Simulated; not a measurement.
# SnBrCl3: from a guess to a relaxed structure, part 3 of 4

The task: take a trial cell of SnBrCl3 to zero force and stress.

DFT PBE, scalar-relativistic, plane waves, PAW.

**4. Full relaxation**

The end of the coarse run is made exact in the group found at a tolerance of 0.06 Å and reduced to its primitive cell.

input.yaml reads:

```yaml
crystal:
  lattice:
    - [3.6517819453, 2.1083572892, 3.1495698061]
    - [-3.6517819453, 2.1083572892, 3.1495698061]
    - [0.0, -4.2167145783, 3.1495698061]
  atoms:
    - { symbol: Sn, position: [0.5, 0.5, 0.5] }
    - { symbol: Br, position: [0.0, 0.0, 0.0] }
    - { symbol: Cl, position: [0.5073999107, 0.0, 0.4926000893] }
    - { symbol: Cl, position: [0.4926000893, 0.5073999107, 0.0] }
    - { symbol: Cl, position: [0.0, 0.4926000893, 0.5073999107] }
basis:
  ecutwfc: 420
kpoints:
  mp_grid: { grid: [6, 6, 6] }
hamiltonian:
  xc: pbe
scf:
  occupations: { method: gaussian, width: 0.1 }
output:
  forces: true
  stress: true
  eigenvalues: true
relax:
  adjacent_minimum: "off"
  f_tol: 0.01
  max_steps: 80
  cell: { stress_tol: 0.05 }
```

Started as:

```sh
dft run input.yaml --threads 1 --pin off --max-ram 2560MiB --backend cpu --events-out ev --progress --plain --runs-dir out
```

Standard output:

```text
Warning: RAYON_NUM_THREADS=1 ignored (pool sized by the plan → 1); use --threads N
Engine: dft, x86_64-unknown-linux-gnu
Pseudopotentials: kind: paw
Pseudopotential: Sn, paw, valence charge 14, recommended cutoff 420 eV (normal), Sn.paw
Pseudopotential: Br, paw, valence charge 7, recommended cutoff 420 eV (normal), Br.paw
Pseudopotential: Cl, paw, valence charge 7, recommended cutoff 420 eV (normal), Cl.paw
Functional definition: PBE
  parameter kappa = 0.804
  parameter beta = 0.06672455060314922
  exchange = pbe_x(kappa = kappa, mu = beta*pi^2/3)
  correlation = pbe_c(beta = beta)
Crystal: 5 atoms, lattice volume = 145.496 Å³
Basis set: ecut = 420 eV, 2825 PW (Γ), exchange–correlation on 72×72×72 points (8 copies of the dense FFT grid, shifted against one another)
Bands: 26, of which v1, the nominal top of the filled ones, is band 21 counted from 1 (20 counted from 0)
Symmetry: 6 space group operations
Space group: R32 (ITA 155), of the structure as read, at distance tolerance 5.3e-5 Å
k-points: 32 of 216 (time reversal used)
Non-local potential: Sn, projectors of the file, l = 0: 2, l = 1: 2, l = 2: 2, l = 3: 2
Non-local potential: Br, projectors of the file, l = 0: 2, l = 1: 2, l = 2: 2
Non-local potential: Cl, projectors of the file, l = 0: 2, l = 1: 2, l = 2: 2
PAW form: soft (Blöchl's): semilocal exchange-correlation on the pseudo side does not see the compensation charge
PAW one-centre angular grid: Sn, 590 points (default); XC on 64 Gauss nodes
PAW one-centre angular grid: Br, 110 points (default); XC on 64 Gauss nodes
PAW one-centre angular grid: Cl, 110 points (default); XC on 64 Gauss nodes
Initial density: superposition of atomic densities (neutral atoms: chi_scale 0, normalization atom), corrected by the library's trained network
Initial wavefunctions: pseudopotential atomic-orbital guess
Functional: x = pbe(κ = 0.804, μ = 0.2195149727645171), c = pbe(β = 0.06672455060314922)
SCF iter   1: F=—  HF=-12047.796348 eV  |F-HF|=—  |Δ(HF+E_count)|=         —  Δρ=4.43e-3  dr2=3.26e-2  ethr=1.77e-3  ⟨swp⟩=7.2  Hψ=4488  notcnv=0
preconditioner: auto → LDOS  [metal: Δε(μ)=0.009 eV  Ē_g=10.140 eV  σ=0.100 eV  W_gap=0.05  n_scr=26 (ndim 8)  ℏωp=17.4 eV  f_vac=0.036  D(μ)=14.39/eV (n_scr^D=178)  β→1.0]
SCF iter   2: F=—  HF=-12047.802439 eV  |F-HF|=—  |Δ(HF+E_count)|=   6.09e-3  Δρ=8.20e-3  dr2=8.55e-2  ethr=7.77e-5  ⟨swp⟩=2.2  Hψ=1725  notcnv=0
SCF iter   3: F=—  HF=-12047.792303 eV  |F-HF|=—  |Δ(HF+E_count)|=   1.01e-2  Δρ=1.51e-3  dr2=7.99e-3  ethr=7.77e-5  ⟨swp⟩=2.0  Hψ=920  notcnv=0
SCF iter   4: F=—  HF=-12047.791366 eV  |F-HF|=—  |Δ(HF+E_count)|=   9.37e-4  Δρ=1.53e-3  dr2=9.32e-3  ethr=1.90e-5  ⟨swp⟩=2.0  Hψ=1133  notcnv=0
SCF iter   5: F=—  HF=-12047.790653 eV  |F-HF|=—  |Δ(HF+E_count)|=   7.13e-4  Δρ=8.17e-4  dr2=2.40e-3  ethr=1.90e-5  ⟨swp⟩=1.0  Hψ=823  notcnv=0
SCF iter   6: F=—  HF=-12047.790439 eV  |F-HF|=—  |Δ(HF+E_count)|=   2.14e-4  Δρ=1.33e-4  dr2=6.91e-5  ethr=5.71e-6  ⟨swp⟩=1.0  Hψ=823  notcnv=0
SCF iter   7: F=—  HF=-12047.790459 eV  |F-HF|=—  |Δ(HF+E_count)|=   2.02e-5  Δρ=7.95e-5  dr2=1.31e-5  ethr=1.64e-7  ⟨swp⟩=2.1  Hψ=1457  notcnv=0
SCF iter   8: F=—  HF=-12047.790454 eV  |F-HF|=—  |Δ(HF+E_count)|=   5.50e-6  Δρ=1.62e-5  dr2=4.28e-7  ethr=3.11e-8  ⟨swp⟩=2.0  Hψ=1300  notcnv=0
SCF iter   9: F=-12047.790454 eV  HF=-12047.790454 eV  |F-HF|=3.17e-8  |Δ(HF+E_count)|=   3.57e-8  Δρ=5.22e-6  dr2=5.88e-8  ethr=2.38e-10  ⟨swp⟩=8.3  Hψ=4204  notcnv=0
SCF 1 converged in 9 iterations: F = -12047.790454 eV  dr2 = 5.88e-8
relax step   1: F+E_penalty+E_count = -12047.79045378 eV  Δ(F+E_penalty+E_count) = +0.000e0 eV  max|allowed force component| = 2.929e-2 eV/Å  Δτ_max = 0.0000 Å  P = -0.217 GPa  Ω = 145.496 Å³  (9 SCF iters, dr2 threshold 1.00e-7 eV, accepted)
Crystal: 5 atoms, lattice volume = 144.756 Å³
Initial density: handed on by an earlier stage of this run
Initial wavefunctions: those handed on with the density
iter 1 solved again at ethr=1.05e-5 eV; its pass at ethr=3.10e-3 eV (dr2=4.41e-3 eV) is discarded
SCF iter   1: F=—  HF=-12047.794855 eV  |F-HF|=—  |Δ(HF+E_count)|=         —  Δρ=1.46e-3  dr2=4.12e-3  ethr=1.05e-5  ⟨swp⟩=2.1  Hψ=4642  notcnv=0
preconditioner: auto → LDOS  [metal: Δε(μ)=0.005 eV  Ē_g=10.167 eV  σ=0.100 eV  W_gap=0.03  n_scr=26 (ndim 8)  ℏωp=17.5 eV  f_vac=0.034  D(μ)=14.43/eV (n_scr^D=178)  β→1.0]
SCF iter   2: F=—  HF=-12047.795472 eV  |F-HF|=—  |Δ(HF+E_count)|=   6.17e-4  Δρ=2.47e-3  dr2=6.83e-3  ethr=9.80e-6  ⟨swp⟩=2.1  Hψ=1251  notcnv=0
SCF iter   3: F=—  HF=-12047.794619 eV  |F-HF|=—  |Δ(HF+E_count)|=   8.53e-4  Δρ=1.11e-3  dr2=1.70e-3  ethr=9.80e-6  ⟨swp⟩=1.0  Hψ=832  notcnv=0
SCF iter   4: F=—  HF=-12047.794402 eV  |F-HF|=—  |Δ(HF+E_count)|=   2.17e-4  Δρ=1.82e-4  dr2=9.78e-5  ethr=4.05e-6  ⟨swp⟩=1.0  Hψ=832  notcnv=0
SCF iter   5: F=—  HF=-12047.794416 eV  |F-HF|=—  |Δ(HF+E_count)|=   1.43e-5  Δρ=7.84e-5  dr2=2.22e-5  ethr=2.33e-7  ⟨swp⟩=1.8  Hψ=1108  notcnv=0
SCF iter   6: F=—  HF=-12047.794413 eV  |F-HF|=—  |Δ(HF+E_count)|=   2.46e-6  Δρ=4.92e-5  dr2=4.54e-6  ethr=5.28e-8  ⟨swp⟩=1.3  Hψ=942  notcnv=0
SCF iter   7: F=-12047.794412 eV  HF=-12047.794412 eV  |F-HF|=2.49e-7  |Δ(HF+E_count)|=   1.17e-6  Δρ=1.42e-5  dr2=3.69e-7  ethr=1.19e-9  ⟨swp⟩=4.8  Hψ=4084  notcnv=0
SCF 2 converged in 7 iterations: F = -12047.794412 eV  dr2 = 3.69e-7
relax step   2: F+E_penalty+E_count = -12047.79441197 eV  Δ(F+E_penalty+E_count) = -3.958e-3 eV  max|allowed force component| = 2.305e-2 eV/Å  Δτ_max = 0.0133 Å  P = -0.083 GPa  Ω = 144.756 Å³  energy of the carried Pulay correction = +8.369e-5 eV  (7 SCF iters, dr2 threshold 5.00e-7 eV, accepted)
Crystal: 5 atoms, lattice volume = 143.587 Å³
iter 1 solved again at ethr=9.64e-5 eV; its pass at ethr=3.10e-3 eV (dr2=4.05e-2 eV) is discarded
SCF iter   1: F=—  HF=-12047.806363 eV  |F-HF|=—  |Δ(HF+E_count)|=         —  Δρ=5.86e-3  dr2=3.89e-2  ethr=9.64e-5  ⟨swp⟩=1.2  Hψ=4653  notcnv=0
preconditioner: auto → LDOS  [metal: Δε(μ)=0.006 eV  Ē_g=10.191 eV  σ=0.100 eV  W_gap=0.04  n_scr=26 (ndim 8)  ℏωp=17.5 eV  f_vac=0.034  D(μ)=14.15/eV (n_scr^D=178)  β→1.0]
SCF iter   2: F=—  HF=-12047.822341 eV  |F-HF|=—  |Δ(HF+E_count)|=   1.60e-2  Δρ=1.06e-2  dr2=1.22e-1  ethr=9.26e-5  ⟨swp⟩=2.1  Hψ=1270  notcnv=0  recentre
SCF iter   3: F=—  HF=-12047.801000 eV  |F-HF|=—  |Δ(HF+E_count)|=   2.13e-2  Δρ=6.61e-4  dr2=9.88e-4  ethr=9.26e-5  ⟨swp⟩=2.0  Hψ=1252  notcnv=0
SCF iter   4: F=—  HF=-12047.801002 eV  |F-HF|=—  |Δ(HF+E_count)|=   2.20e-6  Δρ=4.07e-4  dr2=2.29e-4  ethr=2.35e-6  ⟨swp⟩=1.2  Hψ=874  notcnv=0
SCF iter   5: F=—  HF=-12047.801002 eV  |F-HF|=—  |Δ(HF+E_count)|=   2.60e-8  Δρ=9.79e-5  dr2=3.90e-5  ethr=5.44e-7  ⟨swp⟩=1.5  Hψ=851  notcnv=0
SCF iter   6: F=—  HF=-12047.801000 eV  |F-HF|=—  |Δ(HF+E_count)|=   2.22e-6  Δρ=5.44e-5  dr2=1.02e-5  ethr=9.29e-8  ⟨swp⟩=1.7  Hψ=875  notcnv=0
SCF iter   7: F=—  HF=-12047.800998 eV  |F-HF|=—  |Δ(HF+E_count)|=   1.25e-6  Δρ=4.10e-5  dr2=1.96e-6  ethr=2.42e-8  ⟨swp⟩=1.1  Hψ=835  notcnv=0
SCF iter   8: F=—  HF=-12047.800998 eV  |F-HF|=—  |Δ(HF+E_count)|=   7.19e-8  Δρ=2.87e-5  dr2=1.30e-6  ethr=4.67e-9  ⟨swp⟩=3.0  Hψ=1272  notcnv=0
SCF iter   9: F=-12047.800998 eV  HF=-12047.800998 eV  |F-HF|=9.99e-9  |Δ(HF+E_count)|=   1.82e-7  Δρ=3.11e-6  dr2=1.58e-8  ethr=7.49e-10  ⟨swp⟩=4.2  Hψ=3263  notcnv=0
SCF 3 converged in 9 iterations: F = -12047.800998 eV  dr2 = 1.58e-8
relax step   3: F+E_penalty+E_count = -12047.80099820 eV  Δ(F+E_penalty+E_count) = -6.586e-3 eV  max|allowed force component| = 1.206e-2 eV/Å  Δτ_max = 0.0588 Å  P = +0.137 GPa  Ω = 143.587 Å³  energy of the carried Pulay correction = +2.168e-4 eV  (9 SCF iters, dr2 threshold 3.14e-7 eV, accepted)
Crystal: 5 atoms, lattice volume = 144.433 Å³
iter 1 solved again at ethr=1.04e-5 eV; its pass at ethr=3.10e-3 eV (dr2=4.35e-3 eV) is discarded
SCF iter   1: F=—  HF=-12047.802210 eV  |F-HF|=—  |Δ(HF+E_count)|=         —  Δρ=1.45e-3  dr2=3.96e-3  ethr=1.04e-5  ⟨swp⟩=1.9  Hψ=4437  notcnv=0
preconditioner: auto → LDOS  [metal: Δε(μ)=0.004 eV  Ē_g=10.140 eV  σ=0.100 eV  W_gap=0.02  n_scr=26 (ndim 8)  ℏωp=17.5 eV  f_vac=0.035  D(μ)=15.15/eV (n_scr^D=202)  β→1.0]
SCF iter   2: F=—  HF=-12047.802802 eV  |F-HF|=—  |Δ(HF+E_count)|=   5.93e-4  Δρ=2.48e-3  dr2=7.17e-3  ethr=9.42e-6  ⟨swp⟩=2.1  Hψ=1246  notcnv=0
SCF iter   3: F=—  HF=-12047.801993 eV  |F-HF|=—  |Δ(HF+E_count)|=   8.09e-4  Δρ=1.11e-3  dr2=1.93e-3  ethr=9.42e-6  ⟨swp⟩=1.0  Hψ=832  notcnv=0
SCF iter   4: F=—  HF=-12047.801779 eV  |F-HF|=—  |Δ(HF+E_count)|=   2.15e-4  Δρ=2.22e-4  dr2=2.29e-4  ethr=4.59e-6  ⟨swp⟩=1.0  Hψ=832  notcnv=0
SCF iter   5: F=—  HF=-12047.801763 eV  |F-HF|=—  |Δ(HF+E_count)|=   1.53e-5  Δρ=1.09e-4  dr2=4.17e-5  ethr=5.46e-7  ⟨swp⟩=1.0  Hψ=840  notcnv=0
SCF iter   6: F=—  HF=-12047.801792 eV  |F-HF|=—  |Δ(HF+E_count)|=   2.83e-5  Δρ=5.76e-5  dr2=5.94e-6  ethr=9.94e-8  ⟨swp⟩=2.0  Hψ=1199  notcnv=0
SCF iter   7: F=—  HF=-12047.801790 eV  |F-HF|=—  |Δ(HF+E_count)|=   1.21e-6  Δρ=2.08e-5  dr2=9.39e-7  ethr=1.42e-8  ⟨swp⟩=2.2  Hψ=1350  notcnv=0
SCF iter   8: F=-12047.801790 eV  HF=-12047.801790 eV  |F-HF|=3.77e-9  |Δ(HF+E_count)|=   2.30e-7  Δρ=4.23e-6  dr2=2.02e-8  ethr=1.67e-10  ⟨swp⟩=4.0  Hψ=3911  notcnv=0
SCF 4 converged in 8 iterations: F = -12047.801790 eV  dr2 = 2.02e-8
relax step   4: F+E_penalty+E_count = -12047.80179018 eV  Δ(F+E_penalty+E_count) = -7.920e-4 eV  max|allowed force component| = 1.357e-3 eV/Å  Δτ_max = 0.0161 Å  P = -0.026 GPa  Ω = 144.433 Å³  energy of the carried Pulay correction = +1.203e-4 eV  (8 SCF iters, dr2 threshold 7.03e-8 eV, accepted)
Crystal: 5 atoms, lattice volume = 144.254 Å³
Basis set: ecut = 420 eV, 2801 PW (Γ), exchange–correlation on 72×72×72 points (8 copies of the dense FFT grid, shifted against one another)
iter 1 solved again at ethr=7.63e-7 eV; its pass at ethr=3.10e-3 eV (dr2=3.20e-4 eV) is discarded
SCF iter   1: F=—  HF=-12047.801833 eV  |F-HF|=—  |Δ(HF+E_count)|=         —  Δρ=3.91e-4  dr2=2.44e-4  ethr=7.63e-7  ⟨swp⟩=2.8  Hψ=4327  notcnv=0
preconditioner: auto → LDOS  [metal: Δε(μ)=0.003 eV  Ē_g=10.166 eV  σ=0.100 eV  W_gap=0.02  n_scr=26 (ndim 8)  ℏωp=17.5 eV  f_vac=0.035  D(μ)=14.83/eV (n_scr^D=178)  β→1.0]
SCF iter   2: F=—  HF=-12047.801896 eV  |F-HF|=—  |Δ(HF+E_count)|=   6.29e-5  Δρ=7.64e-4  dr2=6.36e-4  ethr=5.80e-7  ⟨swp⟩=2.0  Hψ=1260  notcnv=0  recentre
SCF iter   3: F=—  HF=-12047.801805 eV  |F-HF|=—  |Δ(HF+E_count)|=   9.07e-5  Δρ=1.03e-4  dr2=3.83e-5  ethr=5.80e-7  ⟨swp⟩=2.1  Hψ=1166  notcnv=0
SCF iter   4: F=—  HF=-12047.801834 eV  |F-HF|=—  |Δ(HF+E_count)|=   2.90e-5  Δρ=4.31e-5  dr2=8.54e-6  ethr=9.12e-8  ⟨swp⟩=1.0  Hψ=832  notcnv=0
SCF iter   5: F=—  HF=-12047.801831 eV  |F-HF|=—  |Δ(HF+E_count)|=   3.30e-6  Δρ=2.24e-5  dr2=1.77e-6  ethr=2.03e-8  ⟨swp⟩=1.0  Hψ=832  notcnv=0
SCF iter   6: F=—  HF=-12047.801836 eV  |F-HF|=—  |Δ(HF+E_count)|=   5.60e-6  Δρ=9.23e-6  dr2=2.27e-7  ethr=4.22e-9  ⟨swp⟩=1.0  Hψ=832  notcnv=0
SCF iter   7: F=—  HF=-12047.801836 eV  |F-HF|=—  |Δ(HF+E_count)|=   4.89e-8  Δρ=3.29e-6  dr2=1.95e-8  ethr=5.41e-10  ⟨swp⟩=2.1  Hψ=1225  notcnv=0
SCF iter   8: F=—  HF=-12047.801836 eV  |F-HF|=—  |Δ(HF+E_count)|=   5.29e-9  Δρ=7.20e-7  dr2=7.47e-10  ethr=4.63e-11  ⟨swp⟩=2.0  Hψ=1423  notcnv=0
SCF iter   9: F=—  HF=-12047.801836 eV  |F-HF|=—  |Δ(HF+E_count)|=  3.17e-10  Δρ=3.77e-7  dr2=6.02e-10  ethr=1.78e-12  ⟨swp⟩=2.1  Hψ=1499  notcnv=0
SCF iter  10: F=—  HF=-12047.801836 eV  |F-HF|=—  |Δ(HF+E_count)|=  4.00e-11  Δρ=1.57e-7  dr2=6.31e-11  ethr=1.43e-12  ⟨swp⟩=1.0  Hψ=832  notcnv=0
SCF iter  11: F=-12047.801836 eV  HF=-12047.801836 eV  |F-HF|=1.09e-11  |Δ(HF+E_count)|=  1.82e-12  Δρ=8.65e-8  dr2=8.59e-12  ethr=1.00e-12  ⟨swp⟩=4.3  Hψ=2799  notcnv=0
SCF 5 converged in 11 iterations: F = -12047.801836 eV  dr2 = 8.59e-12
relax step   5: F+E_penalty+E_count = -12047.80183642 eV  Δ(F+E_penalty+E_count) = -4.624e-5 eV  max|allowed force component| = 7.382e-4 eV/Å  Δτ_max = 0.0031 Å  P = +0.008 GPa  Ω = 144.254 Å³  energy of the carried Pulay correction = +1.408e-4 eV  (11 SCF iters, accepted)
Initial wavefunctions: pseudopotential atomic-orbital guess (no wavefunctions were taken with the density)
iter 1 solved again at ethr=3.94e-7 eV; its pass at ethr=3.10e-3 eV (dr2=1.66e-4 eV) is discarded
SCF iter   1: F=—  HF=-12047.801740 eV  |F-HF|=—  |Δ(HF+E_count)|=         —  Δρ=2.48e-5  dr2=1.02e-7  ethr=3.94e-7  ⟨swp⟩=3.4  Hψ=6771  notcnv=0
eigensolver tolerance schedule: the retry pair's looser diagonalisation over-reported the residual by 1630.69 of it (diagonalisation noise at 0.26 of the residual, at the tolerance the schedule requests for it); recorded, not acted on — ethr = c·dr2/N_el stays at c = 1.0e-1
preconditioner: auto → LDOS  [metal: Δε(μ)=0.005 eV  Ē_g=10.166 eV  σ=0.100 eV  W_gap=0.03  n_scr=26 (ndim 8)  ℏωp=17.5 eV  f_vac=0.035  D(μ)=14.89/eV (n_scr^D=202)  β→1.0]
SCF iter   2: F=—  HF=-12047.801781 eV  |F-HF|=—  |Δ(HF+E_count)|=   4.10e-5  Δρ=3.77e-6  dr2=1.47e-8  ethr=2.42e-10  ⟨swp⟩=2.9  Hψ=1923  notcnv=0
SCF iter   3: F=—  HF=-12047.801781 eV  |F-HF|=—  |Δ(HF+E_count)|=   5.62e-9  Δρ=6.44e-6  dr2=4.48e-8  ethr=3.50e-11  ⟨swp⟩=2.0  Hψ=1503  notcnv=0  recentre
SCF iter   4: F=—  HF=-12047.801781 eV  |F-HF|=—  |Δ(HF+E_count)|=   6.64e-9  Δρ=4.18e-7  dr2=2.32e-10  ethr=3.50e-11  ⟨swp⟩=2.1  Hψ=1186  notcnv=0
SCF iter   5: F=-12047.801781 eV  HF=-12047.801781 eV  |F-HF|=1.09e-11  |Δ(HF+E_count)|=  1.62e-10  Δρ=1.49e-7  dr2=3.13e-11  ethr=1.00e-12  ⟨swp⟩=7.2  Hψ=3869  notcnv=0
SCF 6 converged in 5 iterations: F = -12047.801781 eV  dr2 = 3.13e-11
relax step   6: F+E_penalty+E_count = -12047.80178126 eV  Δ(F+E_penalty+E_count) = +5.516e-5 eV  max|allowed force component| = 7.383e-4 eV/Å  Δτ_max = 0.0000 Å  P = +0.009 GPa  Ω = 144.254 Å³  stress off target by 9.08e-3 GPa  SCF on the basis re-selected at this cell (its energy is not comparable with the rows above)  (5 SCF iters)
basis re-selected at this cell: Δ(F+E_penalty+E_count) = +5.516e-5 eV, ΔP = +0.000 GPa vs the last step (what re-selecting the basis moved, of the pressure what is left beyond the Pulay correction that the steps carried, after the strain that the cell walked since its last selection, with what the two solves' SCF thresholds leave and, on support functions, any second-order correction that the steps lacked; it is no measure of the basis error at this ecutwfc). This SCF's stress stands 9.08e-3 GPa from its target on what of the cell is left free (relax.cell.stress_tol is 5.00e-2 GPa) and its largest allowed force component is 7.38e-4 eV/Å (relax.f_tol is 1.00e-2 eV/Å): within both
SCF converged after 5 iterations
Free energy (F): -12047.801781 eV
Harris-Foulkes:  -12047.801781 eV  (|F-HF|=1.09e-11)
Internal energy: -12047.727341 eV  (E = F + TS)
E sigma→0 (E₀):  -12047.764561 eV
Entropy (-TS):   -0.074440 eV (-14.888 meV/atom)
Fermi energy:    2.593404 eV
--- Per-component energies (eV) ---
  E_band       = -272.543074
  E_kinetic    = 797.362125
  E_local      = -2430.919428  (includes V_loc(G=0)·N_el)
  E_nonlocal   = 123.765785
  E_hartree    = 1077.502023
  E_xc         = -963.456250
  E_vxc        = -559.053081  (∫ρ·V_xc dr)
  E_paw        = -8361.666867  (= ΣΔE_a)
  E_vpaw       = -358.702960  (= ΣTr[D̂ρ^β])
  E_aug_tail   = 0.000271  (compensation charges beyond the density's cutoff)
  E_ewald      = -2290.315001
  E_smearing   = -0.074440  (= −TS)
  E_closure    = 0.000000  (closes the sum)
  Σ components = -12047.801781   (vs F -12047.801781, Δ=0.00e0)
--- Forces (eV/Å), atoms counted from 1 ---
  atom   1  Sn    -0.00000000     0.00000000     0.00000000
  atom   2  Br    -0.00000000     0.00000000    -0.00000000
  atom   3  Cl    -0.00036913    -0.00063935     0.00000000
  atom   4  Cl     0.00073826    -0.00000000     0.00000000
  atom   5  Cl    -0.00036913     0.00063935    -0.00000000
  max |Σ_I F_I| component: 5.42e-19 eV/Å
--- Stress (GPa, compression-positive) ---
        0.009084      -0.000000      -0.000000
       -0.000000       0.009084      -0.000000
       -0.000000      -0.000000       0.007447
  P = ⅓ Tr σ = 0.0085 GPa (0.085 kbar)
--- Band table (eV; the first three rows and the last of 32) ---
  k-point 0: bands = ["-18.9307", "-18.9307", "-18.8405", "-18.8405", "-18.8405", "-12.3667", "-11.3144", "-11.3144", "-9.9852", "-2.2473", "-2.2468", "-2.2468", "-1.6536", "0.6357", "0.6358", "0.6358", "0.9185", "0.9185", "0.9189", "2.6433", "2.6435", "2.6435", "9.2526", "9.9006", "9.9006", "9.9009"]
  k-point 1: bands = ["-18.9307", "-18.9259", "-18.8407", "-18.8407", "-18.8405", "-12.3149", "-11.3886", "-11.3136", "-9.9910", "-2.9445", "-2.2131", "-2.2127", "-0.7506", "0.6194", "0.6195", "0.8393", "0.8902", "0.8923", "0.8927", "2.4853", "2.5947", "2.5949", "9.4092", "9.6677", "9.7828", "9.7833"]
  k-point 2: bands = ["-18.9307", "-18.9163", "-18.8410", "-18.8410", "-18.8405", "-12.1740", "-11.5754", "-11.3118", "-10.0010", "-3.5139", "-2.1408", "-2.1405", "0.0392", "0.5413", "0.5417", "0.8347", "0.8852", "0.8858", "1.6654", "2.1697", "2.4969", "2.4971", "7.5951", "9.6411", "9.6419", "10.2217"]
  k-point 31: bands = ["-18.9014", "-18.9014", "-18.8418", "-18.8418", "-18.8417", "-11.6956", "-11.6953", "-11.6953", "-10.0113", "-5.9019", "-0.4210", "-0.4210", "-0.4209", "0.0768", "0.0768", "1.4735", "1.4735", "1.4735", "2.6916", "2.6917", "2.6917", "5.2713", "5.2713", "5.2718", "5.3757", "10.8506"]
--- Relaxed structure (5 steps of the walk, 5 accepted, 1 SCFs on fresh bases) ---
  F+E_penalty+E_count = -12047.80178126 eV   max|allowed force component| = 7.383e-4 eV/Å   (the final SCF, on the basis selected at the relaxed cell)
  cell:  # Å, volume = 144.2535 Å³
    - [3.7082404982724535, 2.1409536499134982, 3.0283078087195197]
    - [-3.7082404982724535, 2.1409536499134982, 3.0283078087195197]
    - [3.3504084199890893e-34, -4.281907299778921, 3.0283078087535076]
  atoms:
    - { symbol: Sn, position: [0.5, 0.5, 0.49999999999999994] }
    - { symbol: Br, position: [-3.3718331550169643e-19, 9.03479970891158e-20, 2.4683531841065873e-19] }
    - { symbol: Cl, position: [0.5001462696934875, 0.0, 0.4998537303065125] }
    - { symbol: Cl, position: [0.49985373030651253, 0.5001462696934874, 0.0] }
    - { symbol: Cl, position: [0.0, 0.49985373030651253, 0.5001462696934873] }
```

Run time: 58 s. Hardware: 1 thread of Intel Xeon Platinum 8488C (Sapphire Rapids), shared host; peak memory 0.48 GiB.

The steps of the relaxation:

| step | E - E(step 1) (eV/cell) | largest force component (eV/Å) | pressure (GPa) | volume (Å³) |
| --- | --- | --- | --- | --- |
| 1 | 0.0000 | 0.0293 | -0.22 | 145.50 |
| 2 | -0.0040 | 0.0230 | -0.08 | 144.76 |
| 3 | -0.0105 | 0.0121 | 0.14 | 143.59 |
| 4 | -0.0113 | 0.0014 | -0.03 | 144.43 |
| 5 | -0.0114 | 0.0007 | 0.01 | 144.25 |
| 6 | -0.0113 | 0.0007 | 0.01 | 144.25 |

Step 1 is the start. Step 6 repeats the geometry before it on a plane-wave basis chosen anew for that cell, so its energy need not be comparable with the rows above.

Lengths and angles in the start's conventional setting:

|  | before | after | change |
| --- | --- | --- | --- |
| a (Å) | 7.304 | 7.416 | +1.5 % |
| b (Å) | 7.304 | 7.416 | +1.5 % |
| c (Å) | 9.449 | 9.085 | -3.9 % |
| volume (Å³/atom) | 29.10 | 28.85 | -0.9 % |
| shortest distance (Å) | 2.632 | 2.622 | -0.4 % |
| space group (0.01 Å) | R32 | Pm-3m | changed |

The run keeps the 6 symmetry operations of the start, so it could not have lowered the symmetry.

(Part 3 of 4 ends here.)
